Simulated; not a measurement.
# B2Br2F2H2: a few steps of dynamics

What does B2Br2F2H2 do in its first 100 fs with a Nosé-Hoover thermostat, with the temperature set to 500 K?

Program: an electronic-structure code, Gaussian basis. Level of theory: r2SCAN/6-31G* with rVV10 dispersion. These are calculated values, not measurements.

### Step 1. Structure used throughout

An earlier PBE0-D4 in a triple-zeta def2 set relaxation fixed the geometry.

SMILES `F[B@H-]1[Br+][B@H-](F)[Br+]1`, 8 atoms, charge 0, spin multiplicity 1.

Atoms are counted from 1 here; the program's logs count them from 0.

Bond lengths: F1–B2 1.324 Å, B2–Br3 2.149 Å, B2–Br6 2.149 Å, B2–H7 1.188 Å, Br3–B4 2.149 Å, B4–F5 1.324 Å, B4–Br6 2.149 Å, B4–H8 1.188 Å. Angles: F1–B2–Br3 109.9°, F1–B2–Br6 109.9°, F1–B2–H7 122.0°, Br3–B2–Br6 95.1°, Br3–B2–H7 108.2°, Br6–B2–H7 108.2°, B2–Br3–B4 84.8°, Br3–B4–F5 110.1°, Br3–B4–Br6 95.1°, Br3–B4–H8 108.1°, F5–B4–Br6 110.1°, F5–B4–H8 122.1°, Br6–B4–H8 108.1°, B2–Br6–B4 84.8°.

Coordinates:

```
F     1.1687   -0.9750    1.8200
B     1.1196   -0.0036    0.9213
Br    0.8567   -0.8346   -1.0427
B    -1.1199   -0.0004   -0.9180
F    -1.2878    0.9122   -1.8622
Br   -0.8029    0.9540    0.9813
H     1.9535    0.8407    0.8592
H    -1.8878   -0.8932   -0.7588
```

### Step 2. The run

in.yaml

```yaml
crystal:
  periodic: [false, false, false]
  atoms:
    - {symbol: F, position_ang: [1.168664, -0.975048, 1.820022]}
    - {symbol: B, position_ang: [1.119577, -0.003612, 0.921254]}
    - {symbol: Br, position_ang: [0.856707, -0.834558, -1.042719]}
    - {symbol: B, position_ang: [-1.119862, -0.000394, -0.917966]}
    - {symbol: F, position_ang: [-1.287843, 0.912175, -1.862186]}
    - {symbol: Br, position_ang: [-0.802905, 0.954021, 0.981253]}
    - {symbol: H, position_ang: [1.953491, 0.840655, 0.859172]}
    - {symbol: H, position_ang: [-1.887830, -0.893240, -0.758840]}
basis:
  gaussian: {orbitals: "6-31G*"}
hamiltonian: {xc: {name: r2SCAN}, dispersion: rvv10}
md: {timestep: 2 fs, n_steps: 50, ensemble: nvt_nose_hoover, temperature: 500, initial_velocities: maxwell_boltzmann, seed: 573}
```

Run with:

```sh
$ dft run in.yaml --threads 4 --pin off --events-out ev --progress --plain --max-ram 11315MiB
```

What it wrote, cut to the lines that bear on the results:

```text
Functional definition: r2SCAN+rVV10
  name "r2SCAN+rVV10"
  cite "Furness, Kaplan, Ning, Perdew & Sun, J. Phys. Chem. Lett. 11, 8208 (2020) doi:10.1021/acs.jpclett.0c02405"
  cite "Furness, Kaplan, Ning, Perdew & Sun, J. Phys. Chem. Lett. 11, 9248 (2020) doi:10.1021/acs.jpclett.0c03077"
  cite "Vydrov & Van Voorhis, J. Chem. Phys. 133, 244103 (2010) doi:10.1063/1.3521275"
  cite "Sabatini, Gorni & de Gironcoli, Phys. Rev. B 87, 041108(R) (2013) doi:10.1103/PhysRevB.87.041108"
  cite "Ning et al., Phys. Rev. B 106, 075422 (2022) doi:10.1103/PhysRevB.106.075422"
  parent "r2scan"
[...]
1334 factors; their error is unknown
[...]
mean field -146890.65265757 eV, -5398.1319191054 hartree, gradient 5.7e-5 eV, S^2 0.000000; 0 other end points of the search recorded, 0 dependent functions left out
[...]
reference -146890.65266543 eV, -5398.1319193942 hartree; 50, 50 occupied and 84, 84 virtual orbitals, 1334 factors
md step     0: t =     0.00 fs  T =   500.0 K  F+E_penalty+E_count = -146890.65265757 eV  E_kin = 0.387780 eV  conserved = -146890.26487758 eV  (27 SCF iters)
[...]
md step    12: t =    24.00 fs  T =   159.3 K  F+E_penalty+E_count = -146890.38387909 eV  E_kin = 0.123536 eV  conserved = -146890.26275775 eV  (30 SCF iters)
[...]
md step    24: t =    48.00 fs  T =   311.0 K  F+E_penalty+E_count = -146890.48671227 eV  E_kin = 0.241186 eV  conserved = -146890.26220979 eV  (30 SCF iters)
[...]
md step    36: t =    72.00 fs  T =   330.4 K  F+E_penalty+E_count = -146890.46508773 eV  E_kin = 0.256245 eV  conserved = -146890.25984672 eV  (31 SCF iters)
[...]
md step    48: t =    96.00 fs  T =   426.1 K  F+E_penalty+E_count = -146890.48146522 eV  E_kin = 0.330482 eV  conserved = -146890.25726207 eV  (31 SCF iters)
[...]
md step    49: t =    98.00 fs  T =   445.1 K  F+E_penalty+E_count = -146890.49200055 eV  E_kin = 0.345193 eV  conserved = -146890.25886495 eV  (31 SCF iters)
[...]
md step    50: t =   100.00 fs  T =   476.1 K  F+E_penalty+E_count = -146890.51413903 eV  E_kin = 0.369236 eV  conserved = -146890.26307142 eV  (29 SCF iters)
Total energy: -146890.51414695 eV, -5398.1268289339 hartree
Atom 0 at     1.360559    -0.646302     1.833242 Å, force     0.424686     0.057587    -0.498047 eV/Å
Atom 1 at     1.236538     0.129620     0.762082 Å, force    -0.551836    -0.008798     0.127201 eV/Å
Atom 2 at     0.824046    -0.973783    -1.071459 Å, force    -0.285360     0.198840     0.443984 eV/Å
Atom 3 at    -1.157695     0.168128    -1.024911 Å, force     0.310445    -0.097916     0.471995 eV/Å
Atom 4 at    -1.010738     1.178302    -1.842208 Å, force     0.115992     0.517179    -0.339869 eV/Å
Atom 5 at    -0.890233     0.904654     1.048364 Å, force     0.071096    -0.250194    -0.799228 eV/Å
Atom 6 at     1.933086     1.058554     0.456703 Å, force    -0.153685    -0.230291     0.230288 eV/Å
Atom 7 at    -2.044038    -0.609461    -1.169854 Å, force     0.068663    -0.186407     0.363676 eV/Å
Dipole moment:     0.000207    -0.016210    -0.057371 e Å
```

Run time: 3.7 min. Hardware: 4 threads of Arm Neoverse V2, shared host.

### Step 3. Frames and traces

Every 4 steps, with energies from the start:

```csv
time (fs),T (K),potential (meV),conserved (meV),B4–Br6 (Å)
0.0,500,0.0,0.00,2.149
8.0,373,103.8,5.42,2.251
16.0,247,202.2,4.83,2.324
24.0,159,268.8,2.12,2.354
32.0,169,268.4,6.82,2.332
40.0,230,222.3,3.64,2.272
48.0,311,165.9,2.67,2.202
56.0,283,202.1,7.90,2.139
64.0,319,180.5,1.95,2.108
72.0,330,187.6,5.03,2.137
80.0,350,191.2,7.21,2.194
88.0,376,183.0,1.84,2.228
96.0,426,171.2,7.62,2.227
```

Positions (Å) and forces (eV/Å) at 100.0 fs:

```xyz
8

F     1.361   -0.646    1.833    0.425    0.058   -0.498
B     1.237    0.130    0.762   -0.552   -0.009    0.127
Br    0.824   -0.974   -1.071   -0.285    0.199    0.444
B    -1.158    0.168   -1.025    0.310   -0.098    0.472
F    -1.011    1.178   -1.842    0.116    0.517   -0.340
Br   -0.890    0.905    1.048    0.071   -0.250   -0.799
H     1.933    1.059    0.457   -0.154   -0.230    0.230
H    -2.044   -0.609   -1.170    0.069   -0.186    0.364
```

### Step 4. Outcome

| quantity | value |
| --- | --- |
| length | 50 steps of 2.0 fs |
| temperature, first and last frame | 500, 476 K |
| temperature, second half | mean 349 K, from 283 to 476 K |
| swing of the potential | 291 meV |
| largest change of the conserved energy | 8.11 meV |
| range of B4–Br6 | 2.108 to 2.354 Å |

In words: From 500 K at the start the temperature swings between 138 and 500 K: with 8 atoms it has no steady value yet; energy flows between kinetic and potential parts, and any thermostat adds or takes heat. The conserved energy moves by 8.11 meV, 2.8 % of the potential's swing, so the step is short enough for this stretch. B4–Br6 swings as far as any bond, by 0.25 Å; no bond breaks. A run of 100 fs gives no averages.
